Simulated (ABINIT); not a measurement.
# InPt (R-3m) in ABINIT: single point with LDA

Aim: the single point of InPt with LDA.

Program: ABINIT 10.8.3 (patched build). These are calculated values, not measurements. Logs are shortened: lines on timing, memory, paths and dates and some standing lists are left out, and cuts for length are marked. The log counts tension as positive stress, the text compression.

**1. The structure**

It takes space group R-3m (No. 166, trigonal). Conventional cell: a = 3.165 Å, b = 3.165 Å, c = 12.986 Å, α = 90.00°, β = 90.00°, γ = 120.00°. Pt (site symmetry -3m) is surrounded by 6 In at 2.83 Å and 6 Pt at 3.16 Å. In (site symmetry -3m) is surrounded by 6 Pt at 2.83 Å and 6 In at 3.16 Å.

The cell comes from a database or a generator and needn't be the stable form of this composition.

**2. Single point, LDA**

Input file run.abi:

```
# Pseudopotentials
pp_dirpath "./"
pseudos "Pt.upf, In.upf"

# Structure
acell 4.6985009246 4.6985009246 4.6985009246 Angstrom
rprim
     0.3367974354     0.1944500900     0.9212798978
    -0.3367974354     0.1944500900     0.9212798978
     0.0000000000    -0.3889001800     0.9212798978
ntypat 2
znucl 78 49
natom 2
typat 1 2
xred
     0.0000000000     0.0000000000     0.0000000000
     0.5000000000     0.5000000000     0.5000000000

# Plane-wave basis
ecut 35.0

# k points
kptopt 1
ngkpt 8 8 8
nshiftk 1
shiftk 0.0 0.0 0.0

# Exchange and correlation
ixc 7

# Bands and occupations
nband 20
occopt 3
tsmear 0.05 eV

# SCF cycle
nstep 100
tolvrs 1.0e-10

# Output
iomode 3
prtwf 0
prtden 0
prteig 0
prtebands 0
enunit 1
```

Potentials or basis: PseudoDojo NC SR LDA v0.4.1 standard.

Command:

```console
$ mpirun --bind-to none -np 4 abinit run.abi > log 2>&1
```

run.abo:

```text
.Version 10.8.3 of ABINIT
 Symmetries : space group R-3 m (#166); Bravais hR (rhombohedral)
================================================================================
 Values of the parameters that define the memory need of the present run
     intxc =       0    ionmov =       0      iscf =       7    lmnmax =       8
     lnmax =       8     mgfft =      48  mpssoang =       4    mqgrid =    3001
     natom =       2  nloc_mem =       1    nspden =       1   nspinor =       1
    nsppol =       1      nsym =      12    n1xccc =    2501    ntypat =       2
    occopt =       3   xclevel =       1
       mpw =        2520          nfft =      110592          nkpt =          65
================================================================================
================================================================================

--------------------------------------------------------------------------------
------------- Echo of variables that govern the present computation ------------
--------------------------------------------------------------------------------
 -outvars: echo values of preprocessed input variables --------
            acell      8.8788799498E+00  8.8788799498E+00  8.8788799498E+00 Bohr
              amu      1.95080000E+02  1.14820000E+02
             ecut      3.50000000E+01 Hartree
           enunit           1
                       outvar_i_n : Printing only first  50 k-points.
              ixc           7
                       outvar_i_n : Printing only first  50 k-points.
         kptrlatt        8    0    0      0    8    0      0    0    8
          kptrlen      4.78461439E+01
            natom           2
            nband          20
            ngfft          48      48      48
             nkpt          65
            nstep         100
             nsym          12
           ntypat           2
                       prtocc : prtvol=0, do not print more k-points.
           occopt           3
           prtden           0
        prtebands           0
           prteig           0
            prtwf           0
            rprim      3.3679743540E-01  1.9445009000E-01  9.2127989780E-01
                      -3.3679743540E-01  1.9445009000E-01  9.2127989780E-01
                       0.0000000000E+00 -3.8890018000E-01  9.2127989780E-01
          spgroup         166
           tolvrs      1.00000000E-10
           tsmear      1.83746611E-03 Hartree
            typat      1  2
                       outvars : Printing only first  50 k-points.
           xangst      0.0000000000E+00  0.0000000000E+00  0.0000000000E+00
                       5.8185527567E-17  3.2136625235E-17  6.4929516774E+00
            xcart      0.0000000000E+00  0.0000000000E+00  0.0000000000E+00
                       1.0995471159E-16  6.0729420306E-17  1.2269900419E+01
             xred      0.0000000000E+00  0.0000000000E+00  0.0000000000E+00
                       5.0000000000E-01  5.0000000000E-01  5.0000000000E-01
            znucl       78.00000   49.00000

================================================================================

 chkinp: Checking input parameters for consistency.

================================================================================
== DATASET  1 ==================================================================

--- !DatasetInfo
iteration_state: {dtset: 1, }
dimensions: {natom: 2, nkpt: 65, mband: 20, nsppol: 1, nspinor: 1, nspden: 1, mpw: 2520, }
cutoff_energies: {ecut:  35.0, pawecutdg:  -1.0, }
electrons: {nelect:   3.10000000E+01, charge:   0.00000000E+00, occopt:   3.00000000E+00, tsmear:   1.83746611E-03, }
meta: {optdriver: 0, ionmov: 0, optcell: 0, iscf: 7, paral_kgb: 0, }
...

 Exchange-correlation functional for the present dataset will be:
  LDA: Perdew-Wang 92 LSD fit to Ceperley-Alder data - ixc=7
  J.P.Perdew and Y.Wang, PRB 45, 13244 (1992)

 Real(R)+Recip(G) space primitive vectors, cartesian coordinates (Bohr,Bohr^-1):
 R(1)=  2.9903840  1.7264990  8.1799336  G(1)=  0.1672026  0.0965345  0.0407501
 R(2)= -2.9903840  1.7264990  8.1799336  G(2)= -0.1672026  0.0965345  0.0407501
 R(3)=  0.0000000 -3.4529980  8.1799336  G(3)=  0.0000000 -0.1930689  0.0407501
 Unit cell volume ucvol=  2.5339283E+02 bohr^3
 Angles (23,13,12)=  3.93637524E+01  3.93637524E+01  3.93637524E+01 degrees

 getcut: wavevector=  0.0000  0.0000  0.0000  ngfft=  48  48  48
         ecut(hartree)=     35.000   => boxcut(ratio)=   2.03115

--- Pseudopotential description ------------------------------------------------
- pspini: atom type   1  psp file is ./Pt.upf
12 -1012 3 -1 1340                            pspcod,pspxc,lmax,lloc,mmax
     nproj     2     2     2     2

- pspini: atom type   2  psp file is ./In.upf
12 -1012 2 -1 1894                            pspcod,pspxc,lmax,lloc,mmax
     nproj     2     2     2     0

   1.60503269E+03                                ecore*ucvol(ha*bohr**3)
--------------------------------------------------------------------------------

================================================================================

--- !BeginCycle
iteration_state: {dtset: 1, }
solver: {iscf: 7, nstep: 100, nline: 4, wfoptalg: 0, }
tolerances: {tolvrs: 1.00E-10, }
...

     iter   Etot(hartree)      deltaE(h)  residm     vres2
 ETOT  1  -196.70644393016    -1.967E+02 3.057E-01 2.981E+02
 ETOT  2  -196.84916805797    -1.427E-01 1.402E-01 1.398E+03
 ETOT  3  -196.94835368430    -9.919E-02 1.156E-02 5.398E+01
 ETOT  4  -196.95123011624    -2.876E-03 7.021E-03 9.459E+00
 ETOT  5  -196.95177939895    -5.493E-04 4.884E-03 1.014E-01
 ETOT  6  -196.95178565692    -6.258E-06 2.675E-03 5.279E-03
 ETOT  7  -196.95178603372    -3.768E-07 1.219E-03 1.255E-05
 ETOT  8  -196.95178603450    -7.833E-10 7.532E-04 2.796E-07
 ETOT  9  -196.95178603452    -2.174E-11 3.536E-04 1.296E-08
 ETOT 10  -196.95178603452     1.990E-12 2.222E-04 4.621E-11

 At SCF step   10       vres2   =  4.62E-11 < tolvrs=  1.00E-10 =>converged.

 Cartesian components of stress tensor (hartree/bohr^3)
  sigma(1 1)=  3.75623163E-04  sigma(3 2)=  0.00000000E+00
  sigma(2 2)=  3.75623161E-04  sigma(3 1)=  0.00000000E+00
  sigma(3 3)=  4.39196268E-04  sigma(2 1)=  0.00000000E+00

--- !ResultsGS
iteration_state: {dtset: 1, }
comment   : Summary of ground state results
lattice_vectors:
- [  2.9903840,   1.7264990,   8.1799336, ]
- [ -2.9903840,   1.7264990,   8.1799336, ]
- [  0.0000000,  -3.4529980,   8.1799336, ]
lattice_lengths: [   8.87888,    8.87888,    8.87888, ]
lattice_angles: [ 39.364,  39.364,  39.364, ] # degrees, (23, 13, 12)
lattice_volume:   2.5339283E+02
convergence: {deltae:  1.990E-12, res2:  4.621E-11, residm:  2.222E-04, diffor: null, }
etotal    :  -1.96951786E+02
entropy   :   0.00000000E+00
fermie    :   4.06502012E-01
cartesian_stress_tensor: # hartree/bohr^3
- [  3.75623163E-04,   0.00000000E+00,   0.00000000E+00, ]
- [  0.00000000E+00,   3.75623161E-04,   0.00000000E+00, ]
- [  0.00000000E+00,   0.00000000E+00,   4.39196268E-04, ]
pressure_GPa:  -1.1675E+01
xred      :
- [  0.0000E+00,   0.0000E+00,   0.0000E+00, Pt]
- [  5.0000E-01,   5.0000E-01,   5.0000E-01, In]
cartesian_forces: # hartree/bohr
- [ -0.00000000E+00,  -0.00000000E+00,  -0.00000000E+00, ]
- [ -0.00000000E+00,  -0.00000000E+00,  -0.00000000E+00, ]
force_length_stats: {min:   0.00000000E+00, max:   0.00000000E+00, mean:   0.00000000E+00, }
...

 Integrated electronic density in atomic spheres:
 ------------------------------------------------
 Atom  Sphere_radius  Integrated_density
    1        2.00000         14.50315935
    2        2.00000          9.89433981
================================================================================

 ----iterations are completed or convergence reached----

 Mean square residual over all n,k,spin=   66.058E-08; max=  22.219E-05
 reduced coordinates (array xred) for    2 atoms
       0.000000000000      0.000000000000      0.000000000000
       0.500000000000      0.500000000000      0.500000000000
 rms dE/dt=  0.0000E+00; max dE/dt=  0.0000E+00; dE/dt below (all hartree)
    1       0.000000000000      0.000000000000      0.000000000000
    2       0.000000000000      0.000000000000      0.000000000000

 cartesian coordinates (angstrom) at end:
    1      0.00000000000000     0.00000000000000     0.00000000000000
    2      0.00000000000000     0.00000000000000     6.49295167744304

 cartesian forces (hartree/bohr) at end:
    1     -0.00000000000000    -0.00000000000000    -0.00000000000000
    2     -0.00000000000000    -0.00000000000000    -0.00000000000000
 frms,max,avg= 0.0000000E+00 0.0000000E+00   0.000E+00  0.000E+00  0.000E+00 h/b

 cartesian forces (eV/Angstrom) at end:
    1     -0.00000000000000    -0.00000000000000    -0.00000000000000
    2     -0.00000000000000    -0.00000000000000    -0.00000000000000
 frms,max,avg= 0.0000000E+00 0.0000000E+00   0.000E+00  0.000E+00  0.000E+00 e/A
 length scales=  8.878879949818  8.878879949818  8.878879949818 bohr
              =  4.698500924600  4.698500924600  4.698500924600 angstroms
 Fermi (or HOMO) energy (eV) =  11.06148   Average Vxc (eV)= -13.02480
 Eigenvalues (   eV  ) for nkpt=  65  k points:
 kpt#   1, nband= 20, wtk=  0.00195, kpt=  0.0000  0.0000  0.0000 (reduced coord)
 -87.37118  -41.56268  -41.31779  -41.31779   -3.76170   -3.69950   -3.69950   -3.40972
  -3.40972    0.49993    6.42238    8.19362    8.19362    9.02386    9.02386    9.72108
  13.93305   21.22829   21.22829   22.53504
 prteigrs : prtvol=0 or 1, do not print more k-points.

--- !EnergyTerms
iteration_state     : {dtset: 1, }
comment             : Components of total free energy in Hartree
kinetic             :  7.90956776640841E+01
hartree             :  3.57678005125188E+01
xc                  : -4.34090839607076E+01
Ewald energy        : -1.39459768889393E+02
psp_core            :  6.33416774897942E+00
local_psp           : -1.28303500533343E+02
non_local_psp       : -6.97672380598073E+00
internal            : -1.96951431263842E+02
'-kT*entropy'       : -3.54770677677631E-04
total_energy        : -1.96951786034520E+02
total_energy_eV     : -5.35933112162112E+03
band_energy         : -1.33025324252875E+01
...

 Cartesian components of stress tensor (hartree/bohr^3)
  sigma(1 1)=  3.75623163E-04  sigma(3 2)=  0.00000000E+00
  sigma(2 2)=  3.75623161E-04  sigma(3 1)=  0.00000000E+00
  sigma(3 3)=  4.39196268E-04  sigma(2 1)=  0.00000000E+00

-Cartesian components of stress tensor (GPa)         [Pressure= -1.1675E+01 GPa]
- sigma(1 1)=  1.10512150E+01  sigma(3 2)=  0.00000000E+00
- sigma(2 2)=  1.10512149E+01  sigma(3 1)=  0.00000000E+00
- sigma(3 3)=  1.29216003E+01  sigma(2 1)=  0.00000000E+00

== END DATASET(S) ==============================================================
================================================================================

 -outvars: echo values of variables after computation  --------
            acell      8.8788799498E+00  8.8788799498E+00  8.8788799498E+00 Bohr
           etotal     -1.9695178603E+02
            fcart     -0.0000000000E+00 -0.0000000000E+00 -0.0000000000E+00
                      -0.0000000000E+00 -0.0000000000E+00 -0.0000000000E+00
            rprim      3.3679743540E-01  1.9445009000E-01  9.2127989780E-01
                      -3.3679743540E-01  1.9445009000E-01  9.2127989780E-01
                       0.0000000000E+00 -3.8890018000E-01  9.2127989780E-01
           strten      3.7562316297E-04  3.7562316051E-04  4.3919626787E-04
                       0.0000000000E+00  0.0000000000E+00  0.0000000000E+00
           xangst      0.0000000000E+00  0.0000000000E+00  0.0000000000E+00
                       5.8185527567E-17  3.2136625235E-17  6.4929516774E+00
             xred      0.0000000000E+00  0.0000000000E+00  0.0000000000E+00
                       5.0000000000E-01  5.0000000000E-01  5.0000000000E-01
 Calculation completed.
```

It took 31 s on 4 MPI ranks of Intel Xeon 6975P-C (Granite Rapids), shared host; peak memory 0.36 GiB.

What came out:

```
Free energy                                           : -5359.3311 eV
Band gap on the k mesh                                : none (metal or under the smearing width)
Valence electrons inside the program's atomic spheres : Pt 14.50; In 9.89
```

Caveat: the cutoff is too short for stress, so the log's stress isn't used. The run has no spin-orbit coupling, so splittings on Pt are missing.
